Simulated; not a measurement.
# V3As: sliding across a plane, part 2 of 2

The task, for V3As: slide the crystal rigidly across a (1 0 0) plane.

DFT PBE, scalar-relativistic, plane waves, PAW.

### 6 Point f = 0.167

File input.yaml:

```yaml
crystal:
  lattice:
    - [0.0, -4.7299473264, 0.0]
    - [0.0, 0.0, -4.7299473264]
    - [9.4598946527, -0.7884822193, 0.7884822193]
  atoms:
    - { symbol: V, position: [0.71874375, 1.03125625, 0.1875] }
    - { symbol: V, position: [0.63539375, 1.11460625, 0.6875] }
    - { symbol: V, position: [0.21874375, 0.03125625, 0.1875] }
    - { symbol: V, position: [0.13539375, 0.11460625, 0.6875] }
    - { symbol: V, position: [0.98958125, 0.51041875, 0.0625] }
    - { symbol: V, position: [0.90623125, 0.59376875, 0.5625] }
    - { symbol: V, position: [-0.05209375, 0.55209375, 0.3125] }
    - { symbol: V, position: [-0.13544375, 0.63544375, 0.8125] }
    - { symbol: V, position: [0.34371875, 0.90628125, 0.9375] }
    - { symbol: V, position: [0.42706875, 0.82293125, 0.4375] }
    - { symbol: V, position: [0.34371875, 0.40628125, 0.9375] }
    - { symbol: V, position: [0.42706875, 0.32293125, 0.4375] }
    - { symbol: As, position: [0.46874375, 0.53125625, 0.1875] }
    - { symbol: As, position: [0.38539375, 0.61460625, 0.6875] }
    - { symbol: As, position: [0.92706875, 1.07293125, 0.4375] }
    - { symbol: As, position: [0.84371875, 1.15628125, 0.9375] }
basis:
  ecutwfc: 420
kpoints:
  mp_grid: { grid: [8, 8, 4] }
hamiltonian:
  xc: pbe
scf:
  occupations: { method: gaussian, width: 0.15 }
output:
  forces: true
  stress: true
  eigenvalues: true
  write_density: true
  write_potential: true
  elf: true
  volumetric_format: npy
```

The run is started by

```console
$ dft run input.yaml --threads 2 --pin off --max-ram 5120MiB --backend cpu --events-out ev --progress --plain --runs-dir out
```

Log, cut to the lines that bear on the results:

```text
Warning: RAYON_NUM_THREADS=2 ignored (pool sized by the plan → 2); use --threads N
[...]
Pseudopotentials: kind: paw
Pseudopotential: V, paw, valence charge 13, recommended cutoff 420 eV (normal), V.paw
Pseudopotential: As, paw, valence charge 15, recommended cutoff 420 eV (normal), As.paw
Functional definition: PBE
[...]
Crystal: 16 atoms, lattice volume = 211.641 Å³
Basis set: ecut = 420 eV, 4133 PW (Γ), exchange–correlation on 64×64×128 points (8 copies of the dense FFT grid, shifted against one another)
Bands: 130, of which v1, the nominal top of the filled ones, is band 108 counted from 1 (107 counted from 0)
Symmetry: 1 space group operations
Space group: P1 (ITA 1), of the structure as read, at distance tolerance 6.0e-5 Å
k-points: 132 of 256 (time reversal used)
[...]
SCF converged after 9 iterations
Free energy (F): -54376.709804 eV
[...]
E sigma→0 (E₀):  -54376.643604 eV
Entropy (-TS):   -0.132401 eV (-8.275 meV/atom)
Fermi energy:    17.885839 eV
[...]
--- Forces (eV/Å), atoms counted from 1 ---
  atom   1  V     -0.19114342     0.36753970    -0.13184789
  atom   2  V     -0.06672307    -0.07686506    -0.09905110
  atom   3  V      1.07412811     0.00851094    -0.57515090
  atom   4  V     -0.04722487     0.05284691     0.12101899
  atom   5  V      4.60718692     0.82108759    -4.39049976
  atom   6  V      0.13752002    -0.09693939    -0.03648319
  atom   7  V      0.24466803     0.23143669    -0.04379390
  atom   8  V      0.68586644    -0.05103630     0.06943138
[...]
--- Stress (GPa, compression-positive) ---
        7.665897       2.038543      -5.279917
        2.038543       6.675541       1.921701
       -5.279917       1.921701       7.303537
  P = ⅓ Tr σ = 7.2150 GPa (72.150 kbar)
--- Band table (eV; the first three rows and the last of 132) ---
[...]
```

Run time: 5.1 min. Hardware: 2 threads of Arm Neoverse V1, shared host; peak memory 2.5 GiB.

Density in a lattice plane of the grid's cell (edges 4.73 and 9.53 Å, at 0.531 of the third edge), which holds V and As.

Ten even steps from '0' (0.16 e/Å³) to '9' (23.12 e/Å³):
```
000010000000
000000000000
000000000010
000000000021
000000000000
000023000000
000012000000
000000000012
200000000024
000000000001
000000000000
000000000000
200000000013
410000000015
100001100001
000007910000
000003510000
310000000002
620000000003
100000000000
```
Columns run along the first of these edges and rows up along the second, over one cell in 12 and 20 even steps from the bottom left corner. Atoms in the plane (fractional): V at (0.99, 0.06), V at (0.95, 0.31), As at (0.47, 0.19).

ELF in the same plane.

Ten even steps from '0' (0.09) to '9' (0.75):
```
232486014432
252254122011
123100230365
404666630598
016777761033
357733675322
126754774122
603777761189
912554541399
404411144047
247422237522
215522236314
931443343069
970477773089
810675576018
214760157512
311773268412
980478886049
992223553039
742221023205
```
Columns run along the first of these edges and rows up along the second, over one cell in 12 and 20 even steps from the bottom left corner. Atoms in the plane (fractional): V at (0.99, 0.06), V at (0.95, 0.31), As at (0.47, 0.19).

Both are smooth fields of the valence electrons: close to the nuclei they are not physical.

Outside the cores ELF peaks at 0.68 beside As, off the lines to its neighbours, 1.0 Å from As; 0.65 in the shell around As, 0.9 Å from As; 0.64 on the As–V line, 1.0 Å from As.

### 7 Point f = 0.333

File input.yaml:

```yaml
crystal:
  lattice:
    - [0.0, -4.7299473264, 0.0]
    - [0.0, 0.0, -4.7299473264]
    - [9.4598946527, -1.5764914439, 1.5764914439]
  atoms:
    - { symbol: V, position: [0.68750625, 1.06249375, 0.1875] }
    - { symbol: V, position: [0.52085625, 1.22914375, 0.6875] }
    - { symbol: V, position: [0.18750625, 0.06249375, 0.1875] }
    - { symbol: V, position: [0.02085625, 0.22914375, 0.6875] }
    - { symbol: V, position: [0.97916875, 0.52083125, 0.0625] }
    - { symbol: V, position: [0.81251875, 0.68748125, 0.5625] }
    - { symbol: V, position: [-0.10415625, 0.60415625, 0.3125] }
    - { symbol: V, position: [-0.27080625, 0.77080625, 0.8125] }
    - { symbol: V, position: [0.18753125, 1.06246875, 0.9375] }
    - { symbol: V, position: [0.35418125, 0.89581875, 0.4375] }
    - { symbol: V, position: [0.18753125, 0.56246875, 0.9375] }
    - { symbol: V, position: [0.35418125, 0.39581875, 0.4375] }
    - { symbol: As, position: [0.43750625, 0.56249375, 0.1875] }
    - { symbol: As, position: [0.27085625, 0.72914375, 0.6875] }
    - { symbol: As, position: [0.85418125, 1.14581875, 0.4375] }
    - { symbol: As, position: [0.68753125, 1.31246875, 0.9375] }
basis:
  ecutwfc: 420
kpoints:
  mp_grid: { grid: [8, 8, 4] }
hamiltonian:
  xc: pbe
scf:
  occupations: { method: gaussian, width: 0.15 }
output:
  forces: true
  stress: true
  eigenvalues: true
  write_density: true
  write_potential: true
  elf: true
  volumetric_format: npy
```

The run is started by

```console
$ dft run input.yaml --threads 2 --pin off --max-ram 5120MiB --backend cpu --events-out ev --progress --plain --runs-dir out
```

Log, cut to the lines that bear on the results:

```text
Warning: RAYON_NUM_THREADS=2 ignored (pool sized by the plan → 2); use --threads N
[...]
[... 4 set-up lines as earlier in the session ...]
[...]
Crystal: 16 atoms, lattice volume = 211.641 Å³
Basis set: ecut = 420 eV, 4137 PW (Γ), exchange–correlation on 64×64×144 points (8 copies of the dense FFT grid, shifted against one another)
Bands: 130, of which v1, the nominal top of the filled ones, is band 108 counted from 1 (107 counted from 0)
[... 2 set-up lines as earlier in the session ...]
k-points: 132 of 256 (time reversal used)
[...]
SCF converged after 10 iterations
Free energy (F): -54370.688181 eV
[...]
E sigma→0 (E₀):  -54370.626385 eV
Entropy (-TS):   -0.123592 eV (-7.724 meV/atom)
Fermi energy:    17.874036 eV
[...]
--- Forces (eV/Å), atoms counted from 1 ---
  atom   1  V     -0.77426816     0.07832425    -0.48056546
  atom   2  V      0.12836633    -0.03684784     0.17719325
  atom   3  V      1.07925880    -0.10600893     0.55629163
  atom   4  V     -0.63822475    -0.07225291     0.19717315
  atom   5  V     26.79434931    13.04633403     4.30394655
  atom   6  V      0.14318718    -0.06424531    -0.02026382
  atom   7  V      1.00565788     0.18135228    -0.05614874
  atom   8  V      1.10515857    -0.22685860    -0.15056254
[...]
--- Stress (GPa, compression-positive) ---
       32.116623      13.649775       2.910399
       13.649775      18.800939       6.340571
        2.910399       6.340571       9.420089
  P = ⅓ Tr σ = 20.1126 GPa (201.126 kbar)
--- Band table (eV; the first three rows and the last of 132) ---
[...]
```

Run time: 6.1 min. Hardware: 2 threads of Arm Neoverse V1, shared host; peak memory 2.5 GiB.

Density in a lattice plane of the grid's cell (edges 4.73 and 4.73 Å, at 0.188 of the third edge), which holds V and As.

Ten even steps from ' ' (0.22 e/Å³) to '@' (28.26 e/Å³):
```
      ........                ........          
                                                
                                                
                                                
                                                
                                                
                  ::----::                      
                ..==%%%%==..                    
                ..++@@@@++..                    
                ..--++++--..                    
                  ........                      
                                                
                                                
                                                
                                                
                                                
      ..::::..                ..::::..          
    ..--====--..            ..--====--..        
    ..--++++--..            ::--++++--::        
    ..::----::..            ..::----::..        
```
Columns run along the first of these edges and rows up along the second, over one cell in 24 and 20 even steps from the bottom left corner. Atoms in the plane (fractional): V at (0.69, 0.06), V at (0.19, 0.06), As at (0.44, 0.56).

ELF in the same plane.

Values, 12 rows by 12 columns:
```
0.22 0.24 0.51 0.38 0.12 0.31 0.19 0.20 0.50 0.37 0.16 0.36
0.49 0.23 0.13 0.12 0.31 0.56 0.49 0.20 0.11 0.15 0.34 0.57
0.47 0.43 0.40 0.51 0.61 0.65 0.66 0.62 0.47 0.39 0.44 0.47
0.26 0.32 0.51 0.62 0.57 0.38 0.46 0.64 0.61 0.39 0.28 0.25
0.19 0.24 0.52 0.63 0.37 0.21 0.17 0.57 0.61 0.35 0.21 0.20
0.19 0.25 0.52 0.63 0.45 0.17 0.26 0.60 0.60 0.35 0.22 0.20
0.31 0.36 0.48 0.61 0.63 0.58 0.61 0.63 0.55 0.39 0.33 0.30
0.47 0.33 0.23 0.30 0.54 0.64 0.63 0.44 0.25 0.26 0.40 0.50
0.31 0.12 0.18 0.12 0.13 0.40 0.28 0.10 0.18 0.15 0.17 0.43
0.19 0.46 0.73 0.68 0.25 0.27 0.19 0.46 0.74 0.64 0.25 0.28
0.29 0.74 0.71 0.75 0.54 0.29 0.33 0.72 0.70 0.75 0.55 0.26
0.23 0.66 0.75 0.75 0.44 0.29 0.27 0.66 0.76 0.74 0.42 0.26
```
Columns run along the first of these edges and rows up along the second, over one cell in 12 and 12 even steps from the bottom left corner. Atoms in the plane (fractional): V at (0.69, 0.06), V at (0.19, 0.06), As at (0.44, 0.56).

Both are smooth fields of the valence electrons: close to the nuclei they are not physical.

The highest ELF values outside the cores: 0.68 on the As–V line, 0.8 Å from As; 0.67 beside As, off the lines to its neighbours, 0.9 Å from As; 0.62 in the shell around As, 1.1 Å from As.

### 8 Point f = 0.500

File input.yaml:

```yaml
crystal:
  lattice:
    - [0.0, -4.7299473264, 0.0]
    - [0.0, 0.0, -4.7299473264]
    - [9.4598946527, -2.3649736632, 2.3649736632]
  atoms:
    - { symbol: V, position: [0.65625, 1.09375, 0.1875] }
    - { symbol: V, position: [0.40625, 1.34375, 0.6875] }
    - { symbol: V, position: [0.15625, 0.09375, 0.1875] }
    - { symbol: V, position: [-0.09375, 0.34375, 0.6875] }
    - { symbol: V, position: [0.96875, 0.53125, 0.0625] }
    - { symbol: V, position: [0.71875, 0.78125, 0.5625] }
    - { symbol: V, position: [-0.15625, 0.65625, 0.3125] }
    - { symbol: V, position: [-0.40625, 0.90625, 0.8125] }
    - { symbol: V, position: [0.03125, 1.21875, 0.9375] }
    - { symbol: V, position: [0.28125, 0.96875, 0.4375] }
    - { symbol: V, position: [0.03125, 0.71875, 0.9375] }
    - { symbol: V, position: [0.28125, 0.46875, 0.4375] }
    - { symbol: As, position: [0.40625, 0.59375, 0.1875] }
    - { symbol: As, position: [0.15625, 0.84375, 0.6875] }
    - { symbol: As, position: [0.78125, 1.21875, 0.4375] }
    - { symbol: As, position: [0.53125, 1.46875, 0.9375] }
basis:
  ecutwfc: 420
kpoints:
  mp_grid: { grid: [8, 8, 4] }
hamiltonian:
  xc: pbe
scf:
  occupations: { method: gaussian, width: 0.15 }
output:
  forces: true
  stress: true
  eigenvalues: true
```

The run is started by

```console
$ dft run input.yaml --threads 2 --pin off --max-ram 5120MiB --backend cpu --events-out ev --progress --plain --runs-dir out
```

Log, cut to the lines that bear on the results:

```text
Warning: crystal.symmetry: narrowed to the stabiliser of the k-point mesh — unitary ops 4 → 1; excluded 3 operations that carry a point of the 8×8×4 mesh (shift [0, 0, 0]) off the mesh (the run samples exactly the mesh kpoints.mp_grid names, as under crystal.symmetry.detect: false, and [...]
Warning: RAYON_NUM_THREADS=2 ignored (pool sized by the plan → 2); use --threads N
[...]
[... 4 set-up lines as earlier in the session ...]
[...]
Crystal: 16 atoms, lattice volume = 211.641 Å³
Basis set: ecut = 420 eV, 4127 PW (Γ), exchange–correlation on 64×64×144 points (8 copies of the dense FFT grid, shifted against one another)
Bands: 130, of which v1, the nominal top of the filled ones, is band 108 counted from 1 (107 counted from 0)
[... 1 set-up line as earlier in the session ...]
k-points: 132 of 256 (time reversal used)
[...]
SCF iter   1: F=—  HF=-54371.410522 eV  |F-HF|=—  |Δ(HF+E_count)|=         —  Δρ=1.82e-2  dr2=1.25e0  ethr=1.77e-3  ⟨swp⟩=5.2  Hψ=55338  notcnv=0
[...]
SCF iter   9: F=-54371.312371 eV  HF=-54371.312371 eV  |F-HF|=1.38e-8  |Δ(HF+E_count)|=   1.98e-8  Δρ=2.76e-6  dr2=2.07e-8  ethr=4.63e-11  ⟨swp⟩=9.0  Hψ=63079  notcnv=0
[...]
SCF converged after 9 iterations
Free energy (F): -54371.312371 eV
[...]
E sigma→0 (E₀):  -54371.233471 eV
Entropy (-TS):   -0.157800 eV (-9.862 meV/atom)
Fermi energy:    17.901617 eV
[...]
--- Forces (eV/Å), atoms counted from 1 ---
  atom   1  V     -0.02504734    -0.19031891    -0.00016672
  atom   2  V     -0.44813751     0.13392534    -0.00020681
  atom   3  V     -0.02452200     0.19013818     0.00007170
  atom   4  V     -0.44834296    -0.13386253     0.00017231
  atom   5  V     12.49976199     0.00010647     0.00008703
  atom   6  V     -0.10875547    -0.00012798    -0.00018749
  atom   7  V      1.65491470    -0.00004296     0.00025576
  atom   8  V      1.82803621     0.00037193     0.00000899
[...]
--- Stress (GPa, compression-positive) ---
       21.902058      -0.000096       0.000615
       -0.000096       5.684663      -0.000097
        0.000615      -0.000097      16.962863
  P = ⅓ Tr σ = 14.8499 GPa (148.499 kbar)
--- Band table (eV; the first three rows and the last of 132) ---
[...]
```

Wall time 3.8 min (2 threads of Arm Neoverse V1, shared host); peak memory 2.5 GiB.

### 9 The scan collected

Collected from the runs (energy zero: the undisturbed cell):

```csv
f,γ (mJ/m²),shear traction (GPa)
0.000,0,0.0
0.167,2892,35.1
0.333,7204,51.2
0.500,6757,0.0
```

### 10 What came out

What follows sums up all 2 parts.

| quantity | value |
| --- | --- |
| highest fault energy sampled | 7204 mJ/m² at f = 0.333 |
| largest shear traction sampled | 51.2 GPa |
| step 3, run with chi_scale 0.1, total_charge -1 (against step 2) | converged, 9 SCF cycles; not a sound result |

What this shows: The highest point computed is 7204 mJ/m², at f = 0.333; the true top can lie between points. Nothing is relaxed, so these energies are upper bounds; letting the layers move apart would lower them. Where forces pass 15 eV/Å atoms stand far too close, the PAW spheres overlap strongly and those numbers are rough.
